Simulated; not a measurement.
# LiNbO3: field gradients as cell or settings change, part 3 of 4

More tests of how the quadrupolar parameters of LiNbO3 respond to changes of cell, atoms or settings. The cell is an entry of the Crystallography Open Database (COD). Its positions were relaxed in an earlier run. Planned: ions relaxed at fixed cell; a check of total_charge; functional r2SCAN at the relaxed positions; a check of xc with n_extra_bands with pseudopotentials.

DFT, PBE, plane-wave PAW, default files, scalar-relativistic, frozen cores, as far as a step names no other. The steps go on from the part before.

### 4 Functional r2SCAN at the relaxed positions

The input, input.yaml:

```yaml
crystal:
  lattice:
    - [2.6059990464, 1.5045742509, 4.78533]
    - [-2.6059990464, 1.5045742509, 4.78533]
    - [0.0, -3.0091485019, 4.78533]
  atoms:
    - { symbol: Li, position: [0.3564845627, 0.3564845627, 0.3564845627] }
    - { symbol: Li, position: [0.6435154373, 0.6435154373, 0.6435154373] }
    - { symbol: Nb, position: [0.1439510899, 0.1439510899, 0.1439510899] }
    - { symbol: Nb, position: [0.8560489101, 0.8560489101, 0.8560489101] }
    - { symbol: O, position: [0.5618131457, 0.9551681634, 0.216262904] }
    - { symbol: O, position: [0.216262904, 0.5618131457, 0.9551681634] }
    - { symbol: O, position: [0.9551681634, 0.216262904, 0.5618131457] }
    - { symbol: O, position: [0.4381868543, 0.0448318366, 0.783737096] }
    - { symbol: O, position: [0.783737096, 0.4381868543, 0.0448318366] }
    - { symbol: O, position: [0.0448318366, 0.783737096, 0.4381868543] }
kpoints:
  mp_grid: { grid: [7, 7, 7] }
scf:
  occupations: { method: fermi_dirac, width: 0.02 }
hamiltonian:
  xc: r2scan
  pseudopotentials: { kind: paw, frozen_core: stored }
output:
  forces: true
  stress: true
  populations: true
  efg: { quadrupole_moments_barn: { Li: -0.0401, Nb: -0.32, O: -0.02558 } }
```

Started as:

```console
$ dft run input.yaml --threads 4 --pin off --max-ram 8192MiB --backend cpu --events-out ev --progress --plain --runs-dir out
```

The program printed:

```text
Warning: RAYON_NUM_THREADS=4 ignored (pool sized by the plan → 4); use --threads N
Nb: output.efg is read without spin–orbit coupling, which moves field gradients at and beside such atoms by some per cent and up to a factor of two; PAW files take it under magnetization.noncollinear and magnetization.spin_orbit
Engine: dft, x86_64-unknown-linux-gnu
Pseudopotentials: kind: paw
Pseudopotential: Li, paw, valence charge 3, recommended cutoff 500 eV (meta_gga), Li.paw
Pseudopotential: Nb, paw, valence charge 13, recommended cutoff 500 eV (meta_gga), Nb.paw
Pseudopotential: O, paw, valence charge 6, recommended cutoff 500 eV (meta_gga), O.paw
Functional definition: r2SCAN
  parameter k0 = 0.174
  parameter k1 = 0.065
  parameter a1 = 4.9479
  exchange = r2scan_x(k0 = k0, k1 = k1, a1 = a1)
  correlation = r2scan_c
Crystal: 10 atoms, lattice volume = 112.577 Å³
Basis set: ecut = 500 eV, 2873 PW (Γ), exchange–correlation on 180×180×180 points (64 copies of the dense FFT grid, shifted against one another)
Bands: 44, of which v1, the nominal top of the filled ones, is band 34 counted from 1 (33 counted from 0)
Symmetry: 6 space group operations
Space group: R-3 (ITA 148), of the structure as read, at distance tolerance 4.8e-5 Å
k-points: 60 of 343
Non-local potential: Li, projectors of the file, l = 0: 3, l = 1: 2, l = 2: 1
Non-local potential: Nb, projectors of the file, l = 0: 3, l = 1: 2, l = 2: 2, l = 3: 1
Non-local potential: O, projectors of the file, l = 0: 2, l = 1: 2, l = 2: 1
PAW form: soft (Blöchl's): semilocal exchange-correlation on the pseudo side does not see the compensation charge
PAW frozen core: Nb, as the file was generated: the input asks for it (`frozen_core: stored`)
PAW frozen core: O, as the file was generated: the input asks for it (`frozen_core: stored`)
PAW one-centre angular grid: Li, 302 points (default); XC on 327 of its mesh's 2665 points in the sphere
PAW one-centre angular grid: Nb, 590 points (default); XC on 160 Gauss nodes
PAW one-centre angular grid: O, 302 points (default); XC on 160 Gauss nodes
Initial density: superposition of atomic densities (neutral atoms: chi_scale 0, normalization atom), corrected by the library's trained network
Initial wavefunctions: pseudopotential atomic-orbital guess
Functional: x = r2scan, c = r2scan; τ floored in thin density (d = 2e-4 eV/Å³)
SCF iter   1: F=—  HF=-12961.022819 eV  |F-HF|=—  |Δ(HF+E_count)|=         —  Δρ=1.46e-2  dr2=3.69e-1  dr2_τ=5.61e-1  ethr=1.77e-3  ⟨swp⟩=6.3  Hψ=10500  notcnv=0  defer=3
preconditioner: auto → Resta (q_TF=auto, 2.508 Å⁻¹)  ε∞=4.8  [insulator: Δε(μ)=4.687 eV  Ē_g=12.509 eV  σ=0.020 eV  W_gap=1.00  n_scr=26 (ndim 8)  ℏωp=24.2 eV  f_vac=0.023  D(μ)=0.00/eV (n_scr^D=0)  ε∞_Penn≈4.8]
SCF iter   2: F=—  HF=-12961.078032 eV  |F-HF|=—  |Δ(HF+E_count)|=   5.52e-2  Δρ=7.33e-3  dr2=2.11e-2  dr2_τ=2.19e-2  ethr=5.43e-4  ⟨swp⟩=2.5  Hψ=4782  notcnv=0  defer=240
SCF iter   3: F=—  HF=-12961.077307 eV  |F-HF|=—  |Δ(HF+E_count)|=   7.25e-4  Δρ=2.96e-3  dr2=5.34e-3  dr2_τ=5.45e-4  ethr=3.10e-5  ⟨swp⟩=2.0  Hψ=4200  notcnv=0  defer=240
SCF iter   4: F=—  HF=-12961.077321 eV  |F-HF|=—  |Δ(HF+E_count)|=   1.43e-5  Δρ=1.13e-3  dr2=6.89e-4  dr2_τ=7.81e-5  ethr=7.85e-6  ⟨swp⟩=2.5  Hψ=3874  notcnv=0  defer=240
SCF iter   5: F=—  HF=-12961.077404 eV  |F-HF|=—  |Δ(HF+E_count)|=   8.28e-5  Δρ=1.96e-4  dr2=3.13e-5  dr2_τ=2.09e-6  ethr=1.01e-6  ⟨swp⟩=2.7  Hψ=4362  notcnv=0  defer=240
SCF iter   6: F=—  HF=-12961.077593 eV  |F-HF|=—  |Δ(HF+E_count)|=   1.89e-4  Δρ=1.83e-5  dr2=2.78e-7  dr2_τ=2.72e-8  ethr=4.60e-8  ⟨swp⟩=2.9  Hψ=4695  notcnv=0  defer=240
SCF iter   7: F=-12961.077593 eV  HF=-12961.077593 eV  |F-HF|=2.58e-9  |Δ(HF+E_count)|=   9.58e-8  Δρ=2.03e-6  dr2=5.20e-9  dr2_τ=5.02e-10  ethr=1.47e-10  ⟨swp⟩=9.4  Hψ=11013  notcnv=0
SCF 1 converged in 7 iterations: F = -12961.077593 eV  dr2 = 5.20e-9
SCF converged after 7 iterations
Free energy (F): -12961.077593 eV
Harris-Foulkes:  -12961.077593 eV  (|F-HF|=2.58e-9)
Internal energy: -12961.077593 eV  (E = F + TS)
E sigma→0 (E₀):  -12961.077593 eV
Fermi energy:    8.135275 eV
--- Per-component energies (eV) ---
  E_band       = -637.416723
  E_kinetic    = 1888.850227
  E_local      = -4730.338666  (includes V_loc(G=0)·N_el)
  E_nonlocal   = 444.896660
  E_hartree    = 1646.143795
  E_xc         = -803.496643
  E_vxc        = -1141.860120  (∫ρ·V_xc dr)
  E_paw        = -7179.864167  (= ΣΔE_a)
  E_vpaw       = -464.422134  (= ΣTr[D̂ρ^β])
  E_aug_tail   = 0.006045  (compensation charges beyond the density's cutoff)
  E_vtau       = 73.161964  (kinetic-family band-sum trace: ∫τ·v_τ [+ j·A + Jᵃ·Aᵃ] dr)
  E_ewald      = -4227.274843
  E_smearing   = -0.000000  (= −TS)
  E_closure    = 0.000000  (closes the sum)
  Σ components = -12961.077593   (vs F -12961.077593, Δ=0.00e0)
--- Forces (eV/Å), atoms counted from 1 ---
  atom   1  Li    -0.00000000     0.00000000    -0.00032660
  atom   2  Li    -0.00000000    -0.00000000     0.00032660
  atom   3  Nb    -0.00000000     0.00000000    -0.08060648
  atom   4  Nb     0.00000000    -0.00000000     0.08060648
  atom   5  O      0.02615595     0.16138940    -0.19845401
  atom   6  O     -0.15284529    -0.05804298    -0.19845401
  atom   7  O      0.12668934    -0.10334641    -0.19845401
  atom   8  O     -0.02615595    -0.16138940     0.19845401
  atom   9  O      0.15284529     0.05804298     0.19845401
  atom  10  O     -0.12668934     0.10334641     0.19845401
  max |Σ_I F_I| component: 5.55e-17 eV/Å
--- Stress (GPa, compression-positive) ---
       -1.759373      -0.000002       0.000000
        0.000002      -1.759373       0.000000
        0.000000       0.000000      -2.746060
  P = ⅓ Tr σ = -2.0883 GPa (-20.883 kbar)
--- PAW observables at the nuclei: V_zz in 10²¹ V/m², potentials from the cell's mean, atoms counted from 1 ---
  atom   1  Li V_zz =    +0.044660   η = 0.0000   by run symmetry: allowed   C_q = -0.0433 MHz
            electrostatic potential = -171.674638 V   contact ρ = none
  atom   2  Li V_zz =    +0.044660   η = 0.0000   by run symmetry: allowed   C_q = -0.0433 MHz
            electrostatic potential = -171.674638 V   contact ρ = none
  atom   3  Nb V_zz =    +7.620982   η = 0.0000   by run symmetry: allowed   C_q = -58.9678 MHz
            electrostatic potential = -6131.405908 V   contact ρ = none
  atom   4  Nb V_zz =    +7.620982   η = 0.0000   by run symmetry: allowed   C_q = -58.9678 MHz
            electrostatic potential = -6131.405908 V   contact ρ = none
  atom   5  O  V_zz =    +1.863261   η = 0.7087   by run symmetry: allowed   C_q = -1.1525 MHz
            electrostatic potential = -623.321573 V   contact ρ = none
  atom   6  O  V_zz =    +1.863261   η = 0.7087   by run symmetry: allowed   C_q = -1.1525 MHz
            electrostatic potential = -623.321573 V   contact ρ = none
  atom   7  O  V_zz =    +1.863261   η = 0.7087   by run symmetry: allowed   C_q = -1.1525 MHz
            electrostatic potential = -623.321573 V   contact ρ = none
  atom   8  O  V_zz =    +1.863261   η = 0.7087   by run symmetry: allowed   C_q = -1.1525 MHz
            electrostatic potential = -623.321573 V   contact ρ = none
  atom   9  O  V_zz =    +1.863261   η = 0.7087   by run symmetry: allowed   C_q = -1.1525 MHz
            electrostatic potential = -623.321573 V   contact ρ = none
  atom  10  O  V_zz =    +1.863261   η = 0.7087   by run symmetry: allowed   C_q = -1.1525 MHz
            electrostatic potential = -623.321573 V   contact ρ = none
--- Band table (eV; the first three rows and the last of 60) ---
  k-point 0: bands = ["-49.7612", "-49.6750", "-37.7170", "-37.7078", "-25.5074", "-25.5074", "-25.1990", "-25.0312", "-25.0312", "-25.0132", "-11.8340", "-10.9053", "-10.9053", "-10.3895", "-10.3713", "-10.3713", "1.8352", "2.5646", "2.5646", "2.6574", "2.6574", "3.0388", "3.1308", "3.1308", "4.0578", "4.2757", "4.2757", "4.7469", "5.4229", "5.4417", "5.4417", "5.6101", "5.7306", "5.7306", "10.7757", "11.0952", "11.2308", "11.2308", "11.4655", "11.4655", "13.7568", "14.6533", "14.6533", "15.0974"]
  k-point 1: bands = ["-49.7575", "-49.6788", "-37.7166", "-37.7082", "-25.5168", "-25.4959", "-25.1859", "-25.0775", "-25.0249", "-24.9898", "-11.7657", "-10.9488", "-10.9144", "-10.4749", "-10.3937", "-10.2725", "1.9089", "2.2381", "2.3224", "2.5810", "2.8828", "3.1081", "3.1383", "3.3804", "3.7457", "4.3204", "4.6741", "4.9538", "5.1701", "5.2693", "5.5571", "5.6212", "5.6750", "5.7652", "10.7188", "10.9084", "11.2365", "11.3752", "11.4562", "11.5039", "13.9996", "14.5473", "14.6164", "15.0977"]
  k-point 2: bands = ["-49.7474", "-49.6890", "-37.7155", "-37.7093", "-25.5363", "-25.4651", "-25.1562", "-25.1416", "-25.0145", "-24.9798", "-11.5849", "-11.0471", "-10.9347", "-10.5605", "-10.4484", "-10.1801", "1.9390", "2.0201", "2.1514", "2.4030", "2.6355", "3.2308", "3.5576", "3.6232", "3.6527", "4.2573", "4.8237", "4.9990", "5.2092", "5.3435", "5.4295", "5.6019", "5.7048", "5.7682", "10.5742", "10.6332", "11.2024", "11.3271", "11.5812", "11.7004", "14.0466", "14.4675", "14.8652", "15.1278"]
  k-point 59: bands = ["-49.7572", "-49.6791", "-37.7166", "-37.7082", "-25.5185", "-25.4975", "-25.1956", "-25.0742", "-25.0234", "-24.9843", "-11.5689", "-10.9174", "-10.8957", "-10.6736", "-10.4132", "-10.3188", "2.0373", "2.1919", "2.6254", "2.6673", "2.9553", "3.0719", "3.2766", "3.3785", "3.9016", "4.0468", "4.1834", "4.4984", "5.2107", "5.2260", "5.4595", "5.5658", "5.7541", "5.7862", "10.7230", "11.1118", "11.2499", "11.2632", "11.5267", "11.6113", "14.5952", "14.6347", "14.7686", "14.9941"]
--- Löwdin populations: 10 sites ---
  site symbol       q [e]
     0     Li      2.2581
     1     Li      2.2581
     2     Nb     11.4070
     3     Nb     11.4070
     4      O      6.7139
     5      O      6.7139
     6      O      6.7139
     7      O      6.7139
     8      O      6.7139
     9      O      6.7139
  spilling = 0.005682 (of n_electrons = 68.000000)
```

Run time: 3.4 s. Hardware: 4 threads of AMD EPYC 9R45 (Zen 5), shared host; peak memory 1 GiB.

The run ends with gap on the mesh 4.41 eV, largest force 0.257 eV/Å, pressure -2.1 GPa.

What changed since step 2 (V_zz in 10²¹ V/m²):

```tsv
site	atoms	V_zz, PBE, rigid cores	V_zz, r2SCAN, rigid cores	η, PBE, rigid cores	η, r2SCAN, rigid cores
Li	1, 2	0.042	0.045	0.00	0.00
Nb	3, 4	7.61	7.62	0.00	0.00
O	5, 6, 7, …	1.92	1.86	0.74	0.71
```

The sizes of the gradients above 0.15 moved by 3 % at O (1.92 to 1.86). The cutoff follows the datasets, from 420 to 500 eV. With rigid cores the core electrons don't respond to the crystal's field.

[end of part 3 of 4]
